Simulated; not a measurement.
# C: how settings move the results, part 2 of 4

Aim, for C: relax the cell with several choices of k mesh.

DFT r2SCAN, scalar-relativistic, plane waves, PAW. Earlier steps stand in the parts before.

**4. Relaxing with k mesh 3×3×1**

Input file input.yaml:

```yaml
crystal:
  lattice:
    - [1.22804797, -2.12706182, 0.0]
    - [1.22804797, 2.12706182, 0.0]
    - [0.0, 0.0, 7.17326776]
  atoms:
    - { symbol: C, position: [0.08337946, 0.91662054, 0.7531376] }
    - { symbol: C, position: [0.58337946, 0.41662054, 0.2468624] }
    - { symbol: C, position: [0.91662054, 0.08337946, 0.2468624] }
    - { symbol: C, position: [0.41662054, 0.58337946, 0.7531376] }
basis:
  ecutwfc: 500
kpoints:
  mp_grid: { grid: [3, 3, 1] }
hamiltonian:
  xc: r2scan
scf:
  occupations: { method: gaussian, width: 0.1 }
output:
  forces: true
  stress: true
  eigenvalues: true
relax:
  adjacent_minimum: "off"
  f_tol: 0.01
  max_steps: 60
  cell: { stress_tol: 0.05 }
```

The run is started by

```console
$ dft run input.yaml --threads 1 --pin off --max-ram 2560MiB --backend cpu --events-out ev --progress --plain --runs-dir out
```

Log:

```text
Warning: RAYON_NUM_THREADS=1 ignored (pool sized by the plan → 1); use --threads N
Engine: dft, x86_64-unknown-linux-gnu
Pseudopotentials: kind: paw
Pseudopotential: C, paw, valence charge 4, recommended cutoff 500 eV (meta_gga), C.paw
Functional definition: r2SCAN
  parameter k0 = 0.174
  parameter k1 = 0.065
  parameter a1 = 4.9479
  exchange = r2scan_x(k0 = k0, k1 = k1, a1 = a1)
  correlation = r2scan_c
Crystal: 4 atoms, lattice volume = 37.475 Å³
Basis set: ecut = 500 eV, 957 PW (Γ), exchange–correlation on 72×72×216 points (64 copies of the dense FFT grid, shifted against one another)
Bands: 12, of which v1, the nominal top of the filled ones, is band 8 counted from 1 (7 counted from 0)
Symmetry: 8 space group operations
Space group: Cmme (ITA 67), of the structure as read, at distance tolerance 3.3e-5 Å
k-points: 4 of 9
Non-local potential: C, projectors of the file, l = 0: 2, l = 1: 2, l = 2: 1
PAW form: soft (Blöchl's): semilocal exchange-correlation on the pseudo side does not see the compensation charge
PAW frozen core: C, regenerated for the run's functional (the file was generated under x = pbe(κ = 0.804, μ = 0.2195149727645171), c = pbe(β = 0.06672455060314922))
PAW one-centre angular grid: C, 302 points (default); XC on 239 of its mesh's 2573 points in the sphere
Initial density: superposition of atomic densities (neutral atoms: chi_scale 0, normalization atom), corrected by the library's trained network
Initial wavefunctions: pseudopotential atomic-orbital guess
Functional: x = r2scan, c = r2scan; τ floored in thin density (d = 2e-4 eV/Å³)
SCF iter   1: F=—  HF=-1005.538804 eV  |F-HF|=—  |Δ(HF+E_count)|=         —  Δρ=8.81e-3  dr2=8.04e-3  dr2_τ=8.84e-1  ethr=1.77e-3  ⟨swp⟩=5.2  Hψ=265  notcnv=0
preconditioner: auto → LDOS  [insulator: Δε(μ)=0.315 eV  Ē_g=16.157 eV  σ=0.100 eV  W_gap=0.97  n_scr=4 (ndim 8)  ℏωp=24.3 eV  f_vac=0.058  D(μ)=0.42/eV (n_scr^D=2)  ε∞_Penn≈3.3  β→1.0]
SCF iter   2: F=—  HF=-1005.623464 eV  |F-HF|=—  |Δ(HF+E_count)|=   8.47e-2  Δρ=1.57e-3  dr2=5.89e-4  dr2_τ=4.84e-5  ethr=5.03e-5  ⟨swp⟩=2.0  Hψ=128  notcnv=0
SCF iter   3: F=—  HF=-1005.623365 eV  |F-HF|=—  |Δ(HF+E_count)|=   9.94e-5  Δρ=3.60e-4  dr2=4.09e-5  dr2_τ=8.88e-6  ethr=3.68e-6  ⟨swp⟩=2.2  Hψ=81  notcnv=0
SCF iter   4: F=—  HF=-1005.623373 eV  |F-HF|=—  |Δ(HF+E_count)|=   8.22e-6  Δρ=7.35e-5  dr2=3.54e-6  dr2_τ=1.36e-7  ethr=2.56e-7  ⟨swp⟩=2.2  Hψ=74  notcnv=0
SCF iter   5: F=—  HF=-1005.623372 eV  |F-HF|=—  |Δ(HF+E_count)|=   2.92e-7  Δρ=2.45e-5  dr2=1.78e-7  dr2_τ=1.14e-8  ethr=2.21e-8  ⟨swp⟩=2.0  Hψ=64  notcnv=0
SCF iter   6: F=-1005.623373 eV  HF=-1005.623373 eV  |F-HF|=4.31e-9  |Δ(HF+E_count)|=   1.78e-7  Δρ=5.69e-6  dr2=9.13e-9  dr2_τ=1.13e-9  ethr=6.25e-10  ⟨swp⟩=6.0  Hψ=231  notcnv=0
SCF 1 converged in 6 iterations: F = -1005.623373 eV  dr2 = 9.13e-9
relax step   1: F+E_penalty+E_count = -1005.62337263 eV  Δ(F+E_penalty+E_count) = +0.000e0 eV  max|allowed force component| = 9.353e-2 eV/Å  Δτ_max = 0.0000 Å  P = +1.666 GPa  Ω = 37.475 Å³  (6 SCF iters, dr2 threshold 1.00e-7 eV, accepted)
Crystal: 4 atoms, lattice volume = 35.828 Å³
Basis set: ecut = 500 eV, 931 PW (Γ), exchange–correlation on 72×72×216 points (64 copies of the dense FFT grid, shifted against one another)
Initial density: handed on by an earlier stage of this run
Initial wavefunctions: those handed on with the density
iter 1 solved again at ethr=1.02e-4 eV; its pass at ethr=3.10e-3 eV (dr2=1.63e-2 eV) is discarded
SCF iter   1: F=—  HF=-1005.634506 eV  |F-HF|=—  |Δ(HF+E_count)|=         —  Δρ=6.78e-3  dr2=1.73e-2  dr2_τ=1.69e-2  ethr=1.02e-4  ⟨swp⟩=1.8  Hψ=385  notcnv=0
preconditioner: auto → none  [insulator: Δε(μ)=0.443 eV  Ē_g=16.287 eV  σ=0.100 eV  W_gap=1.00  n_scr=4 (ndim 8)  ℏωp=24.8 eV  f_vac=0.003  D(μ)=0.04/eV (n_scr^D=0)  ε∞_Penn≈3.3]
SCF iter   2: F=—  HF=-1005.670028 eV  |F-HF|=—  |Δ(HF+E_count)|=   3.55e-2  Δρ=2.81e-3  dr2=2.09e-3  dr2_τ=1.31e-4  ethr=1.02e-4  ⟨swp⟩=2.5  Hψ=95  notcnv=0
SCF iter   3: F=—  HF=-1005.670756 eV  |F-HF|=—  |Δ(HF+E_count)|=   7.28e-4  Δρ=1.20e-3  dr2=6.65e-4  dr2_τ=1.74e-5  ethr=1.30e-5  ⟨swp⟩=2.5  Hψ=77  notcnv=0
SCF iter   4: F=—  HF=-1005.670695 eV  |F-HF|=—  |Δ(HF+E_count)|=   6.07e-5  Δρ=5.03e-4  dr2=3.53e-5  dr2_τ=1.73e-6  ethr=4.15e-6  ⟨swp⟩=2.0  Hψ=63  notcnv=0
SCF iter   5: F=—  HF=-1005.670733 eV  |F-HF|=—  |Δ(HF+E_count)|=   3.76e-5  Δρ=7.56e-5  dr2=9.06e-7  dr2_τ=8.43e-8  ethr=2.21e-7  ⟨swp⟩=3.0  Hψ=85  notcnv=0
SCF iter   6: F=-1005.670734 eV  HF=-1005.670734 eV  |F-HF|=5.35e-9  |Δ(HF+E_count)|=   6.15e-7  Δρ=5.38e-6  dr2=1.12e-8  dr2_τ=6.08e-10  ethr=2.50e-9  ⟨swp⟩=6.2  Hψ=247  notcnv=0
SCF 2 converged in 6 iterations: F = -1005.670734 eV  dr2 = 1.12e-8
relax step   2: F+E_penalty+E_count = -1005.67073351 eV  Δ(F+E_penalty+E_count) = -4.736e-2 eV  max|allowed force component| = 6.707e-2 eV/Å  Δτ_max = 0.0103 Å  P = -0.212 GPa  Ω = 35.828 Å³  energy of the carried Pulay correction = +6.370e-4 eV  (6 SCF iters, dr2 threshold 4.00e-7 eV, accepted)
Crystal: 4 atoms, lattice volume = 34.076 Å³
Basis set: ecut = 500 eV, 881 PW (Γ), exchange–correlation on 72×72×216 points (64 copies of the dense FFT grid, shifted against one another)
iter 1 solved again at ethr=1.11e-4 eV; its pass at ethr=3.10e-3 eV (dr2=1.78e-2 eV) is discarded
SCF iter   1: F=—  HF=-1005.658335 eV  |F-HF|=—  |Δ(HF+E_count)|=         —  Δρ=6.77e-3  dr2=1.92e-2  dr2_τ=1.59e-2  ethr=1.11e-4  ⟨swp⟩=1.8  Hψ=408  notcnv=0
preconditioner: auto → none  [insulator: Δε(μ)=0.607 eV  Ē_g=16.355 eV  σ=0.100 eV  W_gap=1.00  n_scr=4 (ndim 8)  ℏωp=25.4 eV  f_vac=0.000  D(μ)=0.00/eV (n_scr^D=0)  ε∞_Penn≈3.4]
SCF iter   2: F=—  HF=-1005.697305 eV  |F-HF|=—  |Δ(HF+E_count)|=   3.90e-2  Δρ=2.77e-3  dr2=2.00e-3  dr2_τ=1.46e-4  ethr=1.11e-4  ⟨swp⟩=2.5  Hψ=95  notcnv=0
SCF iter   3: F=—  HF=-1005.698001 eV  |F-HF|=—  |Δ(HF+E_count)|=   6.96e-4  Δρ=7.59e-4  dr2=1.27e-4  dr2_τ=4.67e-6  ethr=1.25e-5  ⟨swp⟩=2.5  Hψ=76  notcnv=0
SCF iter   4: F=—  HF=-1005.698057 eV  |F-HF|=—  |Δ(HF+E_count)|=   5.60e-5  Δρ=2.96e-4  dr2=6.88e-5  dr2_τ=1.13e-6  ethr=7.97e-7  ⟨swp⟩=2.5  Hψ=81  notcnv=0
SCF iter   5: F=-1005.698045 eV  HF=-1005.698045 eV  |F-HF|=1.36e-7  |Δ(HF+E_count)|=   1.20e-5  Δρ=4.28e-5  dr2=2.76e-7  dr2_τ=4.65e-8  ethr=2.50e-9  ⟨swp⟩=6.2  Hψ=315  notcnv=0
SCF 3 converged in 5 iterations: F = -1005.698045 eV  dr2 = 2.76e-7
relax step   3: F+E_penalty+E_count = -1005.69804487 eV  Δ(F+E_penalty+E_count) = -2.731e-2 eV  max|allowed force component| = 1.425e-2 eV/Å  Δτ_max = 0.0019 Å  P = -0.621 GPa  Ω = 34.076 Å³  energy of the carried Pulay correction = +1.347e-3 eV  (5 SCF iters, dr2 threshold 4.00e-7 eV, accepted)
Crystal: 4 atoms, lattice volume = 32.676 Å³
Basis set: ecut = 500 eV, 857 PW (Γ), exchange–correlation on 72×72×216 points (64 copies of the dense FFT grid, shifted against one another)
SCF iter   1: F=—  HF=-1005.696889 eV  |F-HF|=—  |Δ(HF+E_count)|=         —  Δρ=4.73e-2  dr2=5.89e-1  dr2_τ=6.85e-1  ethr=3.10e-3  ⟨swp⟩=7.0  Hψ=321  notcnv=0
preconditioner: auto → none  [insulator: Δε(μ)=0.808 eV  Ē_g=16.372 eV  σ=0.100 eV  W_gap=1.00  n_scr=4 (ndim 8)  ℏωp=26.0 eV  f_vac=0.012  D(μ)=0.00/eV (n_scr^D=0)  ε∞_Penn≈3.5]
SCF iter   2: F=—  HF=-1005.701249 eV  |F-HF|=—  |Δ(HF+E_count)|=   4.36e-3  Δρ=1.76e-2  dr2=1.36e-1  dr2_τ=2.98e-3  ethr=3.10e-3  ⟨swp⟩=2.5  Hψ=117  notcnv=0
SCF iter   3: F=—  HF=-1005.674301 eV  |F-HF|=—  |Δ(HF+E_count)|=   2.69e-2  Δρ=1.19e-2  dr2=1.70e-2  dr2_τ=9.98e-4  ethr=8.51e-4  ⟨swp⟩=2.2  Hψ=82  notcnv=0
SCF iter   4: F=—  HF=-1005.676822 eV  |F-HF|=—  |Δ(HF+E_count)|=   2.52e-3  Δρ=2.87e-3  dr2=8.08e-4  dr2_τ=3.64e-5  ethr=1.06e-4  ⟨swp⟩=2.0  Hψ=64  notcnv=0
SCF iter   5: F=—  HF=-1005.677184 eV  |F-HF|=—  |Δ(HF+E_count)|=   3.61e-4  Δρ=4.40e-4  dr2=1.38e-5  dr2_τ=1.12e-6  ethr=5.05e-6  ⟨swp⟩=2.2  Hψ=71  notcnv=0
SCF iter   6: F=—  HF=-1005.677205 eV  |F-HF|=—  |Δ(HF+E_count)|=   2.10e-5  Δρ=2.79e-5  dr2=9.50e-8  dr2_τ=1.26e-8  ethr=2.50e-9  ⟨swp⟩=6.2  Hψ=309  notcnv=0
SCF iter   7: F=-1005.677205 eV  HF=-1005.677205 eV  |F-HF|=9.92e-10  |Δ(HF+E_count)|=   7.87e-8  Δρ=4.27e-6  dr2=2.50e-9  dr2_τ=1.22e-10  ethr=5.94e-10  ⟨swp⟩=2.5  Hψ=173  notcnv=0
SCF 4 converged in 7 iterations: F = -1005.677205 eV  dr2 = 2.50e-9
relax step   4: F+E_penalty+E_count = -1005.67720460 eV  Δ(F+E_penalty+E_count) = +2.084e-2 eV  max|allowed force component| = 1.071e-1 eV/Å  Δτ_max = 0.1451 Å  P = +0.196 GPa  Ω = 32.676 Å³  energy of the carried Pulay correction = +1.940e-3 eV  (7 SCF iters, dr2 threshold 4.00e-7 eV, rejected (line search))
Crystal: 4 atoms, lattice volume = 33.421 Å³
Basis set: ecut = 500 eV, 869 PW (Γ), exchange–correlation on 72×72×216 points (64 copies of the dense FFT grid, shifted against one another)
iter 1 solved again at ethr=2.83e-3 eV; its pass at ethr=3.10e-3 eV (dr2=4.53e-1 eV) is discarded
SCF iter   1: F=—  HF=-1005.576050 eV  |F-HF|=—  |Δ(HF+E_count)|=         —  Δρ=3.90e-2  dr2=4.59e-1  dr2_τ=4.59e-1  ethr=2.83e-3  ⟨swp⟩=1.0  Hψ=382  notcnv=0
preconditioner: auto → none  [insulator: Δε(μ)=0.665 eV  Ē_g=16.319 eV  σ=0.100 eV  W_gap=1.00  n_scr=4 (ndim 8)  ℏωp=25.7 eV  f_vac=0.014  D(μ)=0.00/eV (n_scr^D=0)  ε∞_Penn≈3.5]
SCF iter   2: F=—  HF=-1005.726893 eV  |F-HF|=—  |Δ(HF+E_count)|=   1.51e-1  Δρ=1.44e-2  dr2=1.27e-1  dr2_τ=2.17e-3  ethr=2.83e-3  ⟨swp⟩=2.8  Hψ=113  notcnv=0
SCF iter   3: F=—  HF=-1005.698633 eV  |F-HF|=—  |Δ(HF+E_count)|=   2.83e-2  Δρ=1.03e-2  dr2=1.31e-2  dr2_τ=6.57e-4  ethr=7.92e-4  ⟨swp⟩=2.2  Hψ=80  notcnv=0
SCF iter   4: F=—  HF=-1005.701060 eV  |F-HF|=—  |Δ(HF+E_count)|=   2.43e-3  Δρ=1.52e-3  dr2=2.48e-4  dr2_τ=1.47e-5  ethr=8.22e-5  ⟨swp⟩=2.5  Hψ=69  notcnv=0
SCF iter   5: F=—  HF=-1005.701205 eV  |F-HF|=—  |Δ(HF+E_count)|=   1.45e-4  Δρ=2.26e-4  dr2=4.34e-6  dr2_τ=8.28e-7  ethr=1.55e-6  ⟨swp⟩=2.5  Hψ=79  notcnv=0
SCF iter   6: F=—  HF=-1005.701218 eV  |F-HF|=—  |Δ(HF+E_count)|=   1.28e-5  Δρ=2.76e-5  dr2=3.66e-7  dr2_τ=2.06e-8  ethr=2.71e-8  ⟨swp⟩=2.0  Hψ=76  notcnv=0
SCF iter   7: F=—  HF=-1005.701218 eV  |F-HF|=—  |Δ(HF+E_count)|=   1.43e-7  Δρ=5.99e-6  dr2=9.36e-9  dr2_τ=5.66e-10  ethr=2.29e-9  ⟨swp⟩=2.2  Hψ=65  notcnv=0
SCF iter   8: F=—  HF=-1005.701218 eV  |F-HF|=—  |Δ(HF+E_count)|=  8.13e-11  Δρ=4.30e-7  dr2=5.08e-11  dr2_τ=1.33e-12  ethr=5.85e-11  ⟨swp⟩=2.0  Hψ=77  notcnv=0
SCF iter   9: F=-1005.701218 eV  HF=-1005.701218 eV  |F-HF|=2.27e-13  |Δ(HF+E_count)|=  7.39e-12  Δρ=3.50e-8  dr2=7.18e-13  dr2_τ=2.42e-14  ethr=1.00e-12  ⟨swp⟩=6.2  Hψ=205  notcnv=0
SCF 5 converged in 9 iterations: F = -1005.701218 eV  dr2 = 7.18e-13
relax step   5: F+E_penalty+E_count = -1005.70121808 eV  Δ(F+E_penalty+E_count) = -3.173e-3 eV  max|allowed force component| = 1.237e-2 eV/Å  Δτ_max = 0.0274 Å  P = +0.359 GPa  Ω = 33.421 Å³  energy of the carried Pulay correction = +1.621e-3 eV  (9 SCF iters, accepted)
Crystal: 4 atoms, lattice volume = 33.435 Å³
iter 1 solved again at ethr=6.19e-6 eV; its pass at ethr=3.10e-3 eV (dr2=9.90e-4 eV) is discarded
SCF iter   1: F=—  HF=-1005.700944 eV  |F-HF|=—  |Δ(HF+E_count)|=         —  Δρ=1.88e-3  dr2=9.64e-4  dr2_τ=1.10e-3  ethr=6.19e-6  ⟨swp⟩=1.0  Hψ=311  notcnv=0
preconditioner: auto → none  [insulator: Δε(μ)=0.668 eV  Ē_g=16.317 eV  σ=0.100 eV  W_gap=1.00  n_scr=4 (ndim 8)  ℏωp=25.7 eV  f_vac=0.000  D(μ)=0.00/eV (n_scr^D=0)  ε∞_Penn≈3.5]
SCF iter   2: F=—  HF=-1005.701339 eV  |F-HF|=—  |Δ(HF+E_count)|=   3.94e-4  Δρ=7.06e-4  dr2=2.19e-4  dr2_τ=3.52e-6  ethr=6.03e-6  ⟨swp⟩=2.2  Hψ=66  notcnv=0
SCF iter   3: F=—  HF=-1005.701305 eV  |F-HF|=—  |Δ(HF+E_count)|=   3.37e-5  Δρ=4.80e-4  dr2=2.86e-5  dr2_τ=1.32e-6  ethr=1.37e-6  ⟨swp⟩=2.2  Hψ=63  notcnv=0
SCF iter   4: F=—  HF=-1005.701309 eV  |F-HF|=—  |Δ(HF+E_count)|=   4.22e-6  Δρ=1.11e-4  dr2=1.19e-6  dr2_τ=5.55e-8  ethr=1.79e-7  ⟨swp⟩=2.5  Hψ=62  notcnv=0
SCF iter   5: F=-1005.701310 eV  HF=-1005.701310 eV  |F-HF|=5.82e-9  |Δ(HF+E_count)|=   6.33e-7  Δρ=1.63e-5  dr2=3.18e-8  dr2_τ=2.07e-9  ethr=2.50e-9  ⟨swp⟩=6.0  Hψ=233  notcnv=0
SCF 6 converged in 5 iterations: F = -1005.701310 eV  dr2 = 3.18e-8
relax step   6: F+E_penalty+E_count = -1005.70130973 eV  Δ(F+E_penalty+E_count) = -9.165e-5 eV  max|allowed force component| = 7.853e-4 eV/Å  Δτ_max = 0.0057 Å  P = +0.001 GPa  Ω = 33.435 Å³  energy of the carried Pulay correction = +1.616e-3 eV  (5 SCF iters, dr2 threshold 4.00e-7 eV, accepted)
iter 1 solved again at ethr=3.22e-7 eV; its pass at ethr=3.10e-3 eV (dr2=5.15e-5 eV) is discarded
SCF iter   1: F=—  HF=-1005.701295 eV  |F-HF|=—  |Δ(HF+E_count)|=         —  Δρ=4.34e-4  dr2=5.01e-5  dr2_τ=5.51e-5  ethr=3.22e-7  ⟨swp⟩=1.0  Hψ=305  notcnv=0
preconditioner: auto → none  [insulator: Δε(μ)=0.668 eV  Ē_g=16.318 eV  σ=0.100 eV  W_gap=1.00  n_scr=4 (ndim 8)  ℏωp=25.7 eV  f_vac=0.000  D(μ)=0.00/eV (n_scr^D=0)  ε∞_Penn≈3.5]
SCF iter   2: F=—  HF=-1005.701317 eV  |F-HF|=—  |Δ(HF+E_count)|=   2.26e-5  Δρ=1.64e-4  dr2=1.15e-5  dr2_τ=1.85e-7  ethr=3.13e-7  ⟨swp⟩=2.0  Hψ=64  notcnv=0
SCF iter   3: F=—  HF=-1005.701312 eV  |F-HF|=—  |Δ(HF+E_count)|=   4.78e-6  Δρ=1.12e-4  dr2=1.52e-6  dr2_τ=7.10e-8  ethr=7.21e-8  ⟨swp⟩=2.2  Hψ=63  notcnv=0
SCF iter   4: F=—  HF=-1005.701313 eV  |F-HF|=—  |Δ(HF+E_count)|=   2.70e-7  Δρ=2.55e-5  dr2=6.09e-8  dr2_τ=2.85e-9  ethr=9.53e-9  ⟨swp⟩=2.5  Hψ=68  notcnv=0
SCF iter   5: F=-1005.701313 eV  HF=-1005.701313 eV  |F-HF|=2.58e-10  |Δ(HF+E_count)|=   3.68e-8  Δρ=3.71e-6  dr2=2.13e-9  dr2_τ=1.17e-10  ethr=1.15e-10  ⟨swp⟩=5.0  Hψ=178  notcnv=0
SCF 7 converged in 5 iterations: F = -1005.701313 eV  dr2 = 2.13e-9
relax step   7: F+E_penalty+E_count = -1005.70131278 eV  Δ(F+E_penalty+E_count) = -3.048e-6 eV  max|allowed force component| = 9.589e-4 eV/Å  Δτ_max = 0.0013 Å  P = +0.001 GPa  Ω = 33.435 Å³  energy of the carried Pulay correction = +1.616e-3 eV  (5 SCF iters, dr2 threshold 1.85e-8 eV, accepted)
Basis set: ecut = 500 eV, 869 PW (Γ), exchange–correlation on 72×72×192 points (64 copies of the dense FFT grid, shifted against one another)
Initial wavefunctions: pseudopotential atomic-orbital guess (no wavefunctions were taken with the density)
iter 1 solved again at ethr=1.19e-7 eV; its pass at ethr=3.10e-3 eV (dr2=1.91e-5 eV) is discarded
SCF iter   1: F=—  HF=-1005.699985 eV  |F-HF|=—  |Δ(HF+E_count)|=         —  Δρ=2.34e-4  dr2=1.58e-6  dr2_τ=8.90e-6  ethr=1.19e-7  ⟨swp⟩=4.2  Hψ=410  notcnv=0
SCF iter   2: F=—  HF=-1005.700000 eV  |F-HF|=—  |Δ(HF+E_count)|=   1.44e-5  Δρ=1.19e-4  dr2=3.98e-7  dr2_τ=6.28e-7  ethr=9.91e-9  ⟨swp⟩=2.5  Hψ=79  notcnv=0
SCF iter   3: F=—  HF=-1005.700004 eV  |F-HF|=—  |Δ(HF+E_count)|=   4.92e-6  Δρ=5.39e-6  dr2=8.04e-9  dr2_τ=4.83e-10  ethr=2.49e-9  ⟨swp⟩=2.0  Hψ=80  notcnv=0
SCF iter   4: F=—  HF=-1005.700004 eV  |F-HF|=—  |Δ(HF+E_count)|=   3.27e-9  Δρ=2.31e-6  dr2=3.89e-9  dr2_τ=8.66e-11  ethr=5.03e-11  ⟨swp⟩=2.0  Hψ=74  notcnv=0
SCF iter   5: F=—  HF=-1005.700004 eV  |F-HF|=—  |Δ(HF+E_count)|=  5.86e-10  Δρ=5.48e-7  dr2=2.47e-10  dr2_τ=4.08e-12  ethr=2.43e-11  ⟨swp⟩=2.8  Hψ=64  notcnv=0
SCF iter   6: F=-1005.700004 eV  HF=-1005.700004 eV  |F-HF|=6.03e-12  |Δ(HF+E_count)|=  4.34e-11  Δρ=1.38e-7  dr2=9.63e-12  dr2_τ=1.09e-13  ethr=1.00e-12  ⟨swp⟩=5.0  Hψ=175  notcnv=0
SCF 8 converged in 6 iterations: F = -1005.700004 eV  dr2 = 9.63e-12
relax step   8: F+E_penalty+E_count = -1005.70000446 eV  Δ(F+E_penalty+E_count) = +1.308e-3 eV  max|allowed force component| = 1.115e-3 eV/Å  Δτ_max = 0.0000 Å  P = +0.031 GPa  Ω = 33.435 Å³  stress off target by 4.63e-2 GPa  SCF on the basis re-selected at this cell (its energy is not comparable with the rows above)  (6 SCF iters)
basis re-selected at this cell: Δ(F+E_penalty+E_count) = +1.308e-3 eV, ΔP = +0.030 GPa vs the last step (what re-selecting the basis moved, of the pressure what is left beyond the Pulay correction that the steps carried, after the strain that the cell walked since its last selection, with what the two solves' SCF thresholds leave and, on support functions, any second-order correction that the steps lacked; it is no measure of the basis error at this ecutwfc). The dense FFT grid was sized anew with the basis: this SCF ran on 18×18×48 points, the steps before it on 18×18×54, so part of this shift can come from that change (see relax.cell in the input reference). This SCF's stress stands 4.63e-2 GPa from its target on what of the cell is left free (relax.cell.stress_tol is 5.00e-2 GPa) and its largest allowed force component is 1.11e-3 eV/Å (relax.f_tol is 1.00e-2 eV/Å): within both
SCF converged after 6 iterations
Free energy (F): -1005.700004 eV
Harris-Foulkes:  -1005.700004 eV  (|F-HF|=6.03e-12)
Internal energy: -1005.700004 eV  (E = F + TS)
E sigma→0 (E₀):  -1005.700004 eV
Entropy (-TS):   -0.000000 eV (-0.000 meV/atom)
Fermi energy:    7.527985 eV
--- Per-component energies (eV) ---
  E_band       = -32.711965
  E_kinetic    = 365.029267
  E_local      = -554.528822  (includes V_loc(G=0)·N_el)
  E_nonlocal   = 107.159754
  E_hartree    = 161.733757
  E_xc         = -188.576365
  E_vxc        = -261.063404  (∫ρ·V_xc dr)
  E_paw        = -403.700446  (= ΣΔE_a)
  E_vpaw       = -27.296423  (= ΣTr[D̂ρ^β])
  E_aug_tail   = 0.000022  (compensation charges beyond the density's cutoff)
  E_vtau       = 14.520126  (kinetic-family band-sum trace: ∫τ·v_τ [+ j·A + Jᵃ·Aᵃ] dr)
  E_ewald      = -492.718075
  E_core_change = -0.099095  (= ΣΔE_core)
  E_smearing   = -0.000000  (= −TS)
  E_closure    = -0.000000  (closes the sum)
  Σ components = -1005.700004   (vs F -1005.700004, Δ=0.00e0)
--- Forces (eV/Å), atoms counted from 1 ---
  atom   1  C     -0.00000000     0.00111464    -0.00003000
  atom   2  C     -0.00000000     0.00111464     0.00003000
  atom   3  C      0.00000000    -0.00111464     0.00003000
  atom   4  C      0.00000000    -0.00111464    -0.00003000
  max |Σ_I F_I| component: 2.17e-19 eV/Å
--- Stress (GPa, compression-positive) ---
        0.032208       0.000000       0.000000
        0.000000       0.046299       0.000000
        0.000000       0.000000       0.014470
  P = ⅓ Tr σ = 0.0310 GPa (0.310 kbar)
--- Band table (eV) ---
  k-point 0: bands = ["-13.3614", "-12.9123", "-1.6426", "0.9993", "4.2890", "4.3563", "4.4689", "4.4892", "12.6187", "16.2360", "16.3101", "16.3474"]
  k-point 1: bands = ["-10.6115", "-10.2277", "-2.7799", "-2.5607", "1.5488", "1.5499", "1.6420", "3.9180", "12.2210", "13.5940", "15.5254", "15.7225"]
  k-point 2: bands = ["-5.9669", "-5.9525", "-5.8594", "-5.6488", "-3.4977", "-3.4289", "6.7326", "7.1938", "7.8622", "8.6654", "18.4722", "20.4645"]
  k-point 3: bands = ["-10.5781", "-10.1888", "-2.6766", "-2.4686", "1.3407", "1.4345", "1.6378", "4.0238", "12.2566", "13.5875", "15.1880", "15.5456"]
--- Relaxed structure (7 steps of the walk, 6 accepted, 1 SCFs on fresh bases) ---
  F+E_penalty+E_count = -1005.70000446 eV   max|allowed force component| = 1.115e-3 eV/Å   (the final SCF, on the basis selected at the relaxed cell)
  cell:  # Å, volume = 33.4346 Å³
    - [1.236706553171978, -2.1254503640496756, -1.4136050324532297e-34]
    - [1.236706553171978, 2.1254503640496756, -1.41345501458665e-34]
    - [-8.25670461839339e-34, 2.529588739834103e-38, 6.359871083751669]
  atoms:
    - { symbol: C, position: [0.08283591956425368, 0.9171640804357464, 0.7500087062032819] }
    - { symbol: C, position: [0.5828359195642536, 0.4171640804357464, 0.24999129379671808] }
    - { symbol: C, position: [0.9171640804357464, 0.08283591956425368, 0.24999129379671808] }
    - { symbol: C, position: [0.4171640804357464, 0.5828359195642536, 0.7500087062032819] }
```

It took 15 s on 1 thread of Intel Xeon at 2.50GHz (Skylake/Cascade Lake), shared host; peak memory 0.37 GiB.

Step by step:

| step | E - E(step 1) (eV/cell) | largest force component (eV/Å) | pressure (GPa) | volume (Å³) |
| --- | --- | --- | --- | --- |
| 1 | 0.0000 | 0.0935 | 1.67 | 37.48 |
| 2 | -0.0474 | 0.0671 | -0.21 | 35.83 |
| 3 | -0.0747 | 0.0143 | -0.62 | 34.08 |
| 4 | -0.0538 | 0.1071 | 0.20 | 32.68 |
| 5 | -0.0778 | 0.0124 | 0.36 | 33.42 |
| 6 | -0.0779 | 0.0008 | 0.00 | 33.43 |
| 7 | -0.0779 | 0.0010 | 0.00 | 33.43 |
| 8 | -0.0766 | 0.0011 | 0.03 | 33.43 |

Step 1 is the start. Step 8 repeats the geometry before it on a plane-wave basis chosen anew for that cell, so its energy need not be comparable with the rows above. Step 4 was tried and not accepted.

Lengths and angles in the start's conventional setting:

|  | before | after | change |
| --- | --- | --- | --- |
| a (Å) | 2.456 | 2.473 | +0.7 % |
| b (Å) | 4.254 | 4.251 | -0.1 % |
| c (Å) | 7.173 | 6.360 | -11.3 % |
| volume (Å³/atom) | 9.37 | 8.36 | -10.8 % |
| shortest distance (Å) | 1.418 | 1.421 | +0.3 % |
| space group (0.01 Å) | Cmme | Fmmm | changed |

This run gives -251.4250 eV/atom at zero smearing, volume 8.36 Å³/atom and a gap of 0.67 eV on the mesh.

(Part 2 of 4 ends here.)
